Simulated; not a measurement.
# Si on Mo (100), part 3 of 4

Aim: for Mo, prepare the clean (100) slab, then find where and how strongly Si adsorbs.

DFT PBE+D3(BJ), scalar-relativistic, plane waves, PAW. The steps go on from the part before.

## (5) Si at the bridge (Mo-Mo) site

Edit input.yaml of step 4 so:

```diff
@@ -11,3 +11,3 @@
     - { symbol: Mo, position: [0.5, 0.5, 0.5793854973] }
-    - { symbol: Si, position: [0.5, 0.5, 0.6846886689] }
+    - { symbol: Si, position: [0.0, 0.5, 0.6641030865] }
 basis:
```

Started as:

```sh
> dft run input.yaml --threads 1 --pin off --max-ram 2560MiB --backend cpu --events-out ev --progress --plain --runs-dir out
```

What it wrote:

```text
Warning: RAYON_NUM_THREADS=1 ignored (pool sized by the plan → 1); use --threads N
[... 9 set-up lines as earlier in the session ...]
Crystal: 6 atoms, lattice volume = 247.505 Å³
Basis set: ecut = 420 eV, 4877 PW (Γ), exchange–correlation on 48×48×360 points (8 copies of the dense FFT grid, shifted against one another)
Bands: 45, of which v1, the nominal top of the filled ones, is band 37 counted from 1 (36 counted from 0)
Symmetry: 4 space group operations
Space group: Pmm2 (ITA 25), of the structure as read, at distance tolerance 6.3e-5 Å
k-points: 25 of 81
[... 8 set-up lines as earlier in the session ...]
SCF iter   1: F=—  HF=-25415.057579 eV  |F-HF|=—  |Δ(HF+E_count)|=         —  Δρ=9.94e-3  dr2=5.19e0  ethr=1.77e-3  p=-0.033 e·Å  D=-2.39e-2 V/Å  ΔV_dip=0.60 eV  dr2_dipole=2.41e0  V_vac-E_F(+/−)=4.70/4.10 eV  ⟨swp⟩=8.7  Hψ=5518  notcnv=0
efield: sawtooth ramp at fractional position 0.9503 (placed from the atoms, in the widest stretch of the axis that holds none; the zero of the levels goes with the place), width 0.1000; the density the first Hamiltonian is built on has a dipole p = -0.033 e·Å; the dipole correction subtracts the counter field D = -2.39e-2 V/Å, which shifts the + side's vacuum level by +0.60 eV against the − side's; the planar-averaged density in the ramp window peaks in size at 1.5e-5 e/Å³
preconditioner: auto → LDOS  [metal: Δε(μ)=0.019 eV  Ē_g=4.029 eV  σ=0.100 eV  W_gap=0.11  n_scr=44 (ndim 8)  ℏωp=13.8 eV  f_vac=0.529  D(μ)=6.03/eV (n_scr^D=36)  β→1.0]
SCF iter   2: F=—  HF=-25414.974920 eV  |F-HF|=—  |Δ(HF+E_count)|=   8.27e-2  Δρ=6.50e-3  dr2=1.68e0  ethr=1.77e-3  p=-0.079 e·Å  D=-5.78e-2 V/Å  ΔV_dip=1.46 eV  dr2_dipole=8.88e-1  V_vac-E_F(+/−)=5.42/3.96 eV  ⟨swp⟩=2.0  Hψ=1456  notcnv=0  defer=36
SCF iter   3: F=—  HF=-25414.934849 eV  |F-HF|=—  |Δ(HF+E_count)|=   4.01e-2  Δρ=1.32e-3  dr2=9.95e-2  ethr=1.77e-3  p=-0.061 e·Å  D=-4.45e-2 V/Å  ΔV_dip=1.12 eV  dr2_dipole=4.86e-2  V_vac-E_F(+/−)=5.13/4.00 eV  ⟨swp⟩=1.2  Hψ=1099  notcnv=0  defer=36
SCF iter   4: F=—  HF=-25414.935602 eV  |F-HF|=—  |Δ(HF+E_count)|=   7.54e-4  Δρ=5.32e-4  dr2=2.13e-3  ethr=1.34e-4  p=-0.063 e·Å  D=-4.59e-2 V/Å  ΔV_dip=1.16 eV  dr2_dipole=2.47e-7  V_vac-E_F(+/−)=5.15/3.99 eV  ⟨swp⟩=1.2  Hψ=1291  notcnv=0  defer=34
SCF iter   5: F=—  HF=-25414.935392 eV  |F-HF|=—  |Δ(HF+E_count)|=   2.10e-4  Δρ=1.58e-4  dr2=7.29e-4  ethr=2.88e-6  p=-0.063 e·Å  D=-4.63e-2 V/Å  ΔV_dip=1.17 eV  dr2_dipole=4.07e-4  V_vac-E_F(+/−)=5.16/3.99 eV  ⟨swp⟩=2.1  Hψ=1532  notcnv=0  defer=32
SCF iter   6: F=—  HF=-25414.935402 eV  |F-HF|=—  |Δ(HF+E_count)|=   1.04e-5  Δρ=6.62e-5  dr2=5.55e-5  ethr=9.85e-7  p=-0.063 e·Å  D=-4.62e-2 V/Å  ΔV_dip=1.17 eV  dr2_dipole=1.79e-5  V_vac-E_F(+/−)=5.16/3.99 eV  ⟨swp⟩=1.1  Hψ=1091  notcnv=0  defer=32
SCF iter   7: F=-25414.935402 eV  HF=-25414.935403 eV  |F-HF|=1.50e-6  |Δ(HF+E_count)|=   8.82e-7  Δρ=1.75e-5  dr2=3.29e-6  ethr=3.04e-8  p=-0.063 e·Å  D=-4.62e-2 V/Å  ΔV_dip=1.17 eV  dr2_dipole=1.79e-7  V_vac-E_F(+/−)=5.16/4.00 eV  ⟨swp⟩=23.0  Hψ=11529  notcnv=0
SCF 1 converged in 7 iterations: F = -25414.935402 eV  dr2 = 3.29e-6
relax step   1: F+E_penalty+E_count = -25414.93540166 eV  Δ(F+E_penalty+E_count) = +0.000e0 eV  max|allowed force component| = 1.411e0 eV/Å  Δτ_max = 0.0000 Å  (7 SCF iters, dr2 threshold 2.25e-5 eV, accepted)
Initial density: handed on by an earlier stage of this run
Initial wavefunctions: those handed on with the density
iter 1 solved again at ethr=5.47e-4 eV; its pass at ethr=3.10e-3 eV (dr2=4.05e-1 eV) is discarded
SCF iter   1: F=—  HF=-25415.052136 eV  |F-HF|=—  |Δ(HF+E_count)|=         —  Δρ=7.42e-3  dr2=3.79e-1  ethr=5.47e-4  p=-0.063 e·Å  D=-4.62e-2 V/Å  ΔV_dip=1.17 eV  dr2_dipole=5.54e-5  V_vac-E_F(+/−)=5.18/4.01 eV  ⟨swp⟩=1.7  Hψ=3841  notcnv=0  defer=41
efield: sawtooth ramp at fractional position 0.9503 (handed on by an earlier solve), width 0.1000; the density the first Hamiltonian is built on has a dipole p = -0.063 e·Å; the dipole correction subtracts the counter field D = -4.62e-2 V/Å, which shifts the + side's vacuum level by +1.17 eV against the − side's; the planar-averaged density in the ramp window peaks in size at 2.3e-6 e/Å³
preconditioner: auto → LDOS  [metal: Δε(μ)=0.006 eV  Ē_g=3.980 eV  σ=0.100 eV  W_gap=0.03  n_scr=44 (ndim 8)  ℏωp=13.8 eV  f_vac=0.530  D(μ)=7.40/eV (n_scr^D=54)  β→1.0]
SCF iter   2: F=—  HF=-25415.036142 eV  |F-HF|=—  |Δ(HF+E_count)|=   1.60e-2  Δρ=5.87e-3  dr2=2.14e-1  ethr=5.12e-4  p=-0.057 e·Å  D=-4.18e-2 V/Å  ΔV_dip=1.06 eV  dr2_dipole=1.54e-4  V_vac-E_F(+/−)=5.07/4.02 eV  ⟨swp⟩=2.7  Hψ=1768  notcnv=0  defer=41
SCF iter   3: F=—  HF=-25415.018561 eV  |F-HF|=—  |Δ(HF+E_count)|=   1.76e-2  Δρ=1.51e-3  dr2=1.78e-2  ethr=2.90e-4  p=-0.058 e·Å  D=-4.26e-2 V/Å  ΔV_dip=1.08 eV  dr2_dipole=1.25e-4  V_vac-E_F(+/−)=5.10/4.02 eV  ⟨swp⟩=2.1  Hψ=1650  notcnv=0  defer=41
SCF iter   4: F=—  HF=-25415.017260 eV  |F-HF|=—  |Δ(HF+E_count)|=   1.30e-3  Δρ=3.13e-4  dr2=5.36e-4  ethr=2.41e-5  p=-0.057 e·Å  D=-4.18e-2 V/Å  ΔV_dip=1.06 eV  dr2_dipole=2.87e-6  V_vac-E_F(+/−)=5.08/4.02 eV  ⟨swp⟩=2.2  Hψ=1511  notcnv=0  defer=42
SCF iter   5: F=—  HF=-25415.017170 eV  |F-HF|=—  |Δ(HF+E_count)|=   9.04e-5  Δρ=1.33e-4  dr2=1.07e-4  ethr=7.25e-7  p=-0.056 e·Å  D=-4.12e-2 V/Å  ΔV_dip=1.04 eV  dr2_dipole=1.08e-6  V_vac-E_F(+/−)=5.07/4.02 eV  ⟨swp⟩=3.1  Hψ=1750  notcnv=0  defer=42
SCF iter   6: F=-25415.017170 eV  HF=-25415.017176 eV  |F-HF|=5.82e-6  |Δ(HF+E_count)|=   6.76e-6  Δρ=4.79e-5  dr2=1.19e-5  ethr=1.35e-7  p=-0.056 e·Å  D=-4.09e-2 V/Å  ΔV_dip=1.03 eV  dr2_dipole=2.91e-9  V_vac-E_F(+/−)=5.06/4.03 eV  ⟨swp⟩=21.8  Hψ=12280  notcnv=0
SCF 2 converged in 6 iterations: F = -25415.017170 eV  dr2 = 1.19e-5
relax step   2: F+E_penalty+E_count = -25415.01717046 eV  Δ(F+E_penalty+E_count) = -8.177e-2 eV  max|allowed force component| = 4.083e-1 eV/Å  Δτ_max = 0.1312 Å  (6 SCF iters, dr2 threshold 1.00e-4 eV, accepted)
iter 1 solved again at ethr=1.76e-4 eV; its pass at ethr=3.10e-3 eV (dr2=1.30e-1 eV) is discarded
SCF iter   1: F=—  HF=-25415.038351 eV  |F-HF|=—  |Δ(HF+E_count)|=         —  Δρ=4.37e-3  dr2=1.31e-1  ethr=1.76e-4  p=-0.056 e·Å  D=-4.09e-2 V/Å  ΔV_dip=1.03 eV  dr2_dipole=2.27e-3  V_vac-E_F(+/−)=5.07/4.04 eV  ⟨swp⟩=2.0  Hψ=3740  notcnv=0  defer=38
efield: sawtooth ramp at fractional position 0.9503 (handed on by an earlier solve), width 0.1000; the density the first Hamiltonian is built on has a dipole p = -0.056 e·Å; the dipole correction subtracts the counter field D = -4.09e-2 V/Å, which shifts the + side's vacuum level by +1.03 eV against the − side's; the planar-averaged density in the ramp window peaks in size at 2.1e-6 e/Å³
preconditioner: auto → LDOS  [metal: Δε(μ)=0.010 eV  Ē_g=4.008 eV  σ=0.100 eV  W_gap=0.06  n_scr=44 (ndim 8)  ℏωp=13.8 eV  f_vac=0.534  D(μ)=7.05/eV (n_scr^D=54)  β→1.0]
SCF iter   2: F=—  HF=-25415.029717 eV  |F-HF|=—  |Δ(HF+E_count)|=   8.63e-3  Δρ=2.13e-3  dr2=1.85e-2  ethr=1.76e-4  p=-0.055 e·Å  D=-4.03e-2 V/Å  ΔV_dip=1.02 eV  dr2_dipole=1.44e-3  V_vac-E_F(+/−)=5.05/4.03 eV  ⟨swp⟩=2.0  Hψ=1704  notcnv=0  defer=38
SCF iter   3: F=—  HF=-25415.027364 eV  |F-HF|=—  |Δ(HF+E_count)|=   2.35e-3  Δρ=9.57e-4  dr2=5.95e-3  ethr=2.50e-5  p=-0.055 e·Å  D=-4.05e-2 V/Å  ΔV_dip=1.02 eV  dr2_dipole=4.32e-4  V_vac-E_F(+/−)=5.05/4.02 eV  ⟨swp⟩=2.7  Hψ=1887  notcnv=0  defer=38
SCF iter   4: F=—  HF=-25415.026828 eV  |F-HF|=—  |Δ(HF+E_count)|=   5.36e-4  Δρ=1.87e-4  dr2=4.37e-4  ethr=8.04e-6  p=-0.055 e·Å  D=-4.05e-2 V/Å  ΔV_dip=1.02 eV  dr2_dipole=1.04e-4  V_vac-E_F(+/−)=5.04/4.02 eV  ⟨swp⟩=2.0  Hψ=1526  notcnv=0  defer=38
SCF iter   5: F=—  HF=-25415.026801 eV  |F-HF|=—  |Δ(HF+E_count)|=   2.66e-5  Δρ=1.09e-4  dr2=9.89e-5  ethr=5.91e-7  p=-0.055 e·Å  D=-4.06e-2 V/Å  ΔV_dip=1.02 eV  dr2_dipole=5.54e-6  V_vac-E_F(+/−)=5.04/4.02 eV  ⟨swp⟩=2.1  Hψ=1587  notcnv=0  defer=38
SCF iter   6: F=-25415.026795 eV  HF=-25415.026797 eV  |F-HF|=1.70e-6  |Δ(HF+E_count)|=   4.40e-6  Δρ=2.21e-5  dr2=2.52e-6  ethr=1.41e-8  p=-0.056 e·Å  D=-4.06e-2 V/Å  ΔV_dip=1.03 eV  dr2_dipole=3.86e-7  V_vac-E_F(+/−)=5.04/4.02 eV  ⟨swp⟩=20.5  Hψ=11762  notcnv=0
SCF 3 converged in 6 iterations: F = -25415.026795 eV  dr2 = 2.52e-6
relax step   3: F+E_penalty+E_count = -25415.02679514 eV  Δ(F+E_penalty+E_count) = -9.625e-3 eV  max|allowed force component| = 1.793e-1 eV/Å  Δτ_max = 0.0872 Å  (6 SCF iters, dr2 threshold 1.04e-5 eV, accepted)
SCF iter   1: F=—  HF=-25415.031835 eV  |F-HF|=—  |Δ(HF+E_count)|=         —  Δρ=1.81e-3  dr2=2.41e-2  ethr=3.25e-4  p=-0.056 e·Å  D=-4.06e-2 V/Å  ΔV_dip=1.03 eV  dr2_dipole=2.98e-3  V_vac-E_F(+/−)=5.04/4.01 eV  ⟨swp⟩=2.1  Hψ=2109  notcnv=0  defer=36
efield: sawtooth ramp at fractional position 0.9503 (handed on by an earlier solve), width 0.1000; the density the first Hamiltonian is built on has a dipole p = -0.056 e·Å; the dipole correction subtracts the counter field D = -4.06e-2 V/Å, which shifts the + side's vacuum level by +1.03 eV against the − side's; the planar-averaged density in the ramp window peaks in size at 1.9e-6 e/Å³
preconditioner: auto → LDOS  [metal: Δε(μ)=0.009 eV  Ē_g=3.996 eV  σ=0.100 eV  W_gap=0.05  n_scr=44 (ndim 8)  ℏωp=13.8 eV  f_vac=0.532  D(μ)=7.40/eV (n_scr^D=54)  β→1.0]
SCF iter   2: F=—  HF=-25415.030330 eV  |F-HF|=—  |Δ(HF+E_count)|=   1.50e-3  Δρ=7.03e-4  dr2=3.27e-3  ethr=3.25e-5  p=-0.057 e·Å  D=-4.13e-2 V/Å  ΔV_dip=1.04 eV  dr2_dipole=5.76e-4  V_vac-E_F(+/−)=5.06/4.01 eV  ⟨swp⟩=2.1  Hψ=1723  notcnv=0  defer=37
SCF iter   3: F=—  HF=-25415.030201 eV  |F-HF|=—  |Δ(HF+E_count)|=   1.29e-4  Δρ=5.50e-4  dr2=1.45e-3  ethr=4.42e-6  p=-0.056 e·Å  D=-4.13e-2 V/Å  ΔV_dip=1.04 eV  dr2_dipole=1.45e-4  V_vac-E_F(+/−)=5.06/4.01 eV  ⟨swp⟩=2.8  Hψ=2027  notcnv=0  defer=37
SCF iter   4: F=—  HF=-25415.029941 eV  |F-HF|=—  |Δ(HF+E_count)|=   2.60e-4  Δρ=5.48e-5  dr2=3.01e-5  ethr=1.97e-6  p=-0.057 e·Å  D=-4.13e-2 V/Å  ΔV_dip=1.04 eV  dr2_dipole=1.91e-9  V_vac-E_F(+/−)=5.06/4.01 eV  ⟨swp⟩=2.6  Hψ=1857  notcnv=0  defer=37
SCF iter   5: F=—  HF=-25415.029941 eV  |F-HF|=—  |Δ(HF+E_count)|=   8.28e-8  Δρ=2.14e-5  dr2=2.75e-6  ethr=4.07e-8  p=-0.056 e·Å  D=-4.13e-2 V/Å  ΔV_dip=1.04 eV  dr2_dipole=3.14e-7  V_vac-E_F(+/−)=5.06/4.01 eV  ⟨swp⟩=2.7  Hψ=1801  notcnv=0  defer=37
SCF iter   6: F=-25415.029941 eV  HF=-25415.029942 eV  |F-HF|=5.57e-7  |Δ(HF+E_count)|=   1.04e-6  Δρ=7.07e-6  dr2=5.40e-7  ethr=3.64e-9  p=-0.056 e·Å  D=-4.12e-2 V/Å  ΔV_dip=1.04 eV  dr2_dipole=1.61e-7  V_vac-E_F(+/−)=5.06/4.02 eV  ⟨swp⟩=19.7  Hψ=10701  notcnv=0
SCF 4 converged in 6 iterations: F = -25415.029941 eV  dr2 = 5.40e-7
relax step   4: F+E_penalty+E_count = -25415.02994136 eV  Δ(F+E_penalty+E_count) = -3.146e-3 eV  max|allowed force component| = 2.315e-2 eV/Å  Δτ_max = 0.0396 Å  (6 SCF iters, dr2 threshold 2.69e-6 eV, accepted)
iter 1 solved again at ethr=7.18e-10 eV; its pass at ethr=3.10e-3 eV (dr2=5.31e-7 eV) is discarded
SCF iter   1: F=—  HF=-25415.029937 eV  |F-HF|=—  |Δ(HF+E_count)|=         —  Δρ=7.09e-6  dr2=5.32e-7  ethr=7.18e-10  p=-0.056 e·Å  D=-4.12e-2 V/Å  ΔV_dip=1.04 eV  dr2_dipole=1.53e-7  V_vac-E_F(+/−)=5.06/4.02 eV  ⟨swp⟩=1.0  Hψ=2850  notcnv=0
efield: sawtooth ramp at fractional position 0.9503 (handed on by an earlier solve), width 0.1000; the density the first Hamiltonian is built on has a dipole p = -0.056 e·Å; the dipole correction subtracts the counter field D = -4.12e-2 V/Å, which shifts the + side's vacuum level by +1.04 eV against the − side's; the planar-averaged density in the ramp window peaks in size at 1.6e-6 e/Å³
preconditioner: auto → LDOS  [metal: Δε(μ)=0.004 eV  Ē_g=3.994 eV  σ=0.100 eV  W_gap=0.02  n_scr=44 (ndim 8)  ℏωp=13.8 eV  f_vac=0.532  D(μ)=7.32/eV (n_scr^D=54)  β→1.0]
SCF iter   2: F=—  HF=-25415.029942 eV  |F-HF|=—  |Δ(HF+E_count)|=   4.56e-6  Δρ=5.69e-6  dr2=1.46e-7  ethr=7.18e-10  p=-0.056 e·Å  D=-4.12e-2 V/Å  ΔV_dip=1.04 eV  dr2_dipole=6.60e-9  V_vac-E_F(+/−)=5.06/4.02 eV  ⟨swp⟩=2.0  Hψ=1576  notcnv=0
SCF iter   3: F=-25415.029942 eV  HF=-25415.029942 eV  |F-HF|=1.44e-8  |Δ(HF+E_count)|=  3.75e-10  Δρ=1.80e-6  dr2=2.54e-8  ethr=1.35e-10  p=-0.056 e·Å  D=-4.12e-2 V/Å  ΔV_dip=1.04 eV  dr2_dipole=5.22e-9  V_vac-E_F(+/−)=5.06/4.02 eV  ⟨swp⟩=11.3  Hψ=8467  notcnv=0
SCF 5 converged in 3 iterations: F = -25415.029942 eV  dr2 = 2.54e-8
relax step   5: F+E_penalty+E_count = -25415.02994196 eV  Δ(F+E_penalty+E_count) = -5.950e-7 eV  max|allowed force component| = 2.331e-2 eV/Å  Δτ_max = 0.0000 Å  (3 SCF iters, accepted)
WARN: The output density's exchange-correlation potential varies sharply where the density is thin. Do not read a vacuum level from v_tot or v_xc, or from such a field of the output density. On a cell that repeats whose density bears no net charge and no dipole along the vacuum's axis use v_es (v_loc + v_h of the components); under efield.dipole_correction with no amplitude use v_es + v_field, which holds any external_charges[].barrier, or the levels of the report's work_function block, which leave it out; under a non-zero efield.amplitude the vacuum is tilted and has no level; on a cell that repeats and bears such a dipole with no correction it is tilted too, and efield.dipole_correction with no amplitude gives each side of its ramp a level where efield: is served; in a cell that repeats whose density bears a net charge (total_charge, or a fill off its count) it is curved and has none; of a slab under crystal.periodic whose density bears no net charge use v_es, which has a level on each side, short of where the two are joined; of another it falls or rises all the way out and has none; of a slab beside external_charges read slab_vacuum_level instead, which it has where they leave it neutral. The grid or the basis barely resolves most such structure, and the values can differ between equally converged runs; as a rule a tighter scf.convergence.dr2_threshold does not remove it. Where the density itself ripples (under the LDA too) a higher basis.ecutwfc lessens it. The files hold the spikes' plane waves up to the density's cutoff. Files: v_tot_of_output_density and the like, and their columns of v_z.tsv (output.write_potential); v_xc_of_output_density and the like, and their columns of v_comp_z.tsv (output.write_potential_components). Measured: with its Gaussian average of σ = 0.25 Å subtracted twice, the exchange-correlation potential is over 0.1 eV at 1 of the grid points where the equally averaged density (valence and model cores) is under 1e-3 e/Å³, and 0.112 eV at the most among them, at an averaged density of 8.0e-9 e/Å³. The input density's (outcome.potential() and, of a run that writes arrays, v_tot and v_xc) is over 0.1 eV, so measured, at 1 points of its own thin density, 0.105 eV at the most. See output.write_potential in the manual, Limitations
SCF converged after 3 iterations
Free energy (F): -25415.029942 eV
Harris-Foulkes:  -25415.029942 eV  (|F-HF|=1.44e-8)
Internal energy: -25414.993329 eV  (E = F + TS)
E sigma→0 (E₀):  -25415.011636 eV
Entropy (-TS):   -0.036612 eV (-6.102 meV/atom)
Fermi energy:    4.436196 eV
Dipole field:    D = -0.041133 V/Å  (p = -0.056262 e·Å, saw-weighted, corrected)
Work function:   Φ+ = 5.0562 eV   Φ− = 4.0172 eV
Levels:          The Fermi level and band energies are counted from a zero that moves with the ramp; work functions are not
--- Per-component energies (eV) ---
  E_band       = -1419.315109
  E_kinetic    = 2238.721913
  E_local      = -97970.073013  (includes V_loc(G=0)·N_el)
  E_nonlocal   = 742.884325
  E_hartree    = 47739.679358
  E_xc         = -967.923053
  E_vxc        = -1185.296077  (∫ρ·V_xc dr)
  E_paw        = -16519.152750  (= ΣΔE_a)
  E_vpaw       = -722.682413  (= ΣTr[D̂ρ^β])
  E_aug_tail   = 0.000221  (compensation charges beyond the density's cutoff)
  E_efield     = 0.001157  (sawtooth field / dipole correction)
  E_vefield    = -2.254815  (∫n·V_field dr)
  E_ewald      = 39323.974894
  E_disp       = -3.106382  (pairwise vdW)
  E_smearing   = -0.036612  (= −TS)
  E_closure    = 0.000000  (closes the sum)
  Σ components = -25415.029942   (vs F -25415.029942, Δ=0.00e0)
--- Forces (eV/Å), atoms counted from 1 ---
  atom   1  Mo     0.00000000     0.00000000     1.05716825
  atom   2  Mo     0.00000000     0.00000000    -1.02422845
  atom   3  Mo     0.00000000     0.00000000    -0.02330944
  atom   4  Mo     0.00000000     0.00000000    -0.01141399
  atom   5  Mo     0.00000000     0.00000000     0.00295386
  atom   6  Si     0.00000000     0.00000000    -0.00118327
  max |Σ_I F_I| component: 1.30e-5 eV/Å
--- Band table (eV; the first three rows and the last of 25) ---
  k-point 0: bands = ["-56.7461", "-56.5044", "-56.3791", "-56.2663", "-56.0061", "-30.9998", "-30.9190", "-30.9183", "-30.7883", "-30.5776", "-30.5761", "-30.5675", "-30.3433", "-30.3407", "-30.2162", "-30.0452", "-30.0407", "-29.9577", "-29.8427", "-29.8389", "-4.3457", "-1.9927", "-0.6662", "-0.4606", "-0.3403", "0.3951", "0.7774", "0.9081", "2.0416", "3.1651", "3.1839", "3.4659", "3.4665", "3.6170", "3.6766", "4.1507", "4.2852", "4.3728", "4.3860", "4.4081", "5.5428", "5.5840", "5.7371", "5.7586", "6.5836"]
  k-point 1: bands = ["-56.7336", "-56.4977", "-56.3762", "-56.2722", "-56.0097", "-31.0312", "-31.0040", "-30.8927", "-30.7444", "-30.6777", "-30.5605", "-30.4782", "-30.4266", "-30.3386", "-30.1502", "-30.0885", "-30.0570", "-29.9357", "-29.8605", "-29.8559", "-4.1864", "-1.7521", "-0.4925", "-0.2768", "-0.2003", "0.4439", "0.8781", "1.0107", "2.1419", "2.8945", "2.9341", "3.0445", "3.6479", "3.6707", "3.8184", "3.8229", "3.9226", "4.4562", "4.8612", "5.0385", "5.0445", "5.3562", "5.8368", "6.4073", "6.4315"]
  k-point 2: bands = ["-56.6999", "-56.4811", "-56.3685", "-56.2889", "-56.0195", "-31.1475", "-31.1142", "-30.8185", "-30.7657", "-30.7414", "-30.5142", "-30.4968", "-30.4466", "-30.3344", "-30.1516", "-30.1041", "-30.0852", "-29.9190", "-29.9092", "-29.8784", "-3.7317", "-1.1233", "-0.1761", "-0.0926", "0.3650", "0.5630", "0.7099", "1.7013", "2.3157", "2.3287", "2.7969", "3.0732", "3.3753", "3.4506", "3.5403", "3.6212", "4.1442", "4.7500", "4.8953", "5.1924", "5.2682", "5.4596", "5.5282", "5.8946", "6.4805"]
  k-point 24: bands = ["-56.5943", "-56.4339", "-56.3281", "-56.3108", "-56.0201", "-31.3338", "-31.3183", "-30.9724", "-30.9238", "-30.7175", "-30.6927", "-30.5768", "-30.4621", "-30.4410", "-30.4132", "-30.1464", "-30.1423", "-30.1336", "-29.9261", "-29.9209", "-0.8439", "-0.2112", "-0.1585", "0.8784", "1.1019", "1.1683", "1.3222", "1.5636", "1.6704", "2.1740", "2.3663", "2.4258", "3.0169", "3.5916", "3.9340", "4.5140", "5.3430", "5.7376", "5.9292", "6.0597", "6.4051", "6.4428", "6.8494", "6.8723", "6.9218"]
--- Relaxed structure (5 steps of the walk, 5 accepted, 0 SCFs on fresh bases) ---
  F+E_penalty+E_count = -25415.02994196 eV   max|allowed force component| = 2.331e-2 eV/Å
  atoms:
    - { symbol: Mo, position: [0.5, 0.5, 0.3364950973] }
    - { symbol: Mo, position: [0.0, 0.0, 0.39845371939999996] }
    - { symbol: Mo, position: [0.5, 0.5, 0.4597273297168668] }
    - { symbol: Mo, position: [0.0, 0.0, 0.5232185192589126] }
    - { symbol: Mo, position: [0.5, 0.5, 0.582572749716494] }
    - { symbol: Si, position: [0.0, 0.5, 0.6608184408434675] }
```

Wall time 2.7 min (1 thread of Arm Neoverse V2, shared host); peak memory 0.54 GiB.

Relaxation path:

| step | E - E(step 1) (eV/cell) | largest force component (eV/Å) |
| --- | --- | --- |
| 1 | 0.0000 | 1.4114 |
| 2 | -0.0818 | 0.4083 |
| 3 | -0.0914 | 0.1793 |
| 4 | -0.0945 | 0.0231 |
| 5 | -0.0945 | 0.0233 |

Step 1 is the start.

From the log: work function 5.06 eV (top face), 4.02 eV (bottom face); dipole along +c -0.056 e·Å per cell.

Density in a lattice plane of the grid's cell (edges 3.13 and 25.26 Å, at 0.500 of the third edge), which holds Mo and Si.

Values in e/Å³, 12 rows by 6 columns:
```
0.00 0.00 0.00 0.00 0.00 0.00
0.00 0.00 0.00 0.00 0.00 0.00
0.01 0.01 0.00 0.00 0.00 0.01
0.08 0.30 0.29 0.18 0.29 0.30
0.25 0.53 4.55 6.35 4.55 0.53
0.25 0.28 0.43 0.61 0.43 0.28
0.26 0.28 0.35 0.42 0.35 0.28
0.22 0.53 4.51 6.44 4.51 0.53
0.01 0.01 0.01 0.01 0.01 0.01
0.00 0.00 0.00 0.00 0.00 0.00
0.00 0.00 0.00 0.00 0.00 0.00
0.00 0.00 0.00 0.00 0.00 0.00
```
Columns run along the first of these edges and rows up along the second, over one cell in 6 and 12 even steps from the bottom left corner. Atoms in the plane (fractional): Mo at (0.50, 0.34), Mo at (0.50, 0.46), Mo at (0.50, 0.58), Si at (0.00, 0.66).

ELF in the same plane.

Ten even steps from '0' (0.00) to '9' (0.94):
```
000000
000000
000000
000000
430003
996269
468586
527772
533433
432223
427572
344344
427672
322422
100000
000000
000000
000000
000000
000000
```
Columns run along the first of these edges and rows up along the second, over one cell in 6 and 20 even steps from the bottom left corner. Atoms in the plane (fractional): Mo at (0.50, 0.34), Mo at (0.50, 0.46), Mo at (0.50, 0.58), Si at (0.00, 0.66).

Both are smooth fields of the valence electrons: close to the nuclei they are not physical.

Outside the cores ELF peaks at 0.95 beside Si, off the lines to its neighbours, 1.0 Å from Si; 0.49 between the atoms, 1.7 Å from Mo.

[end of part 3 of 4]
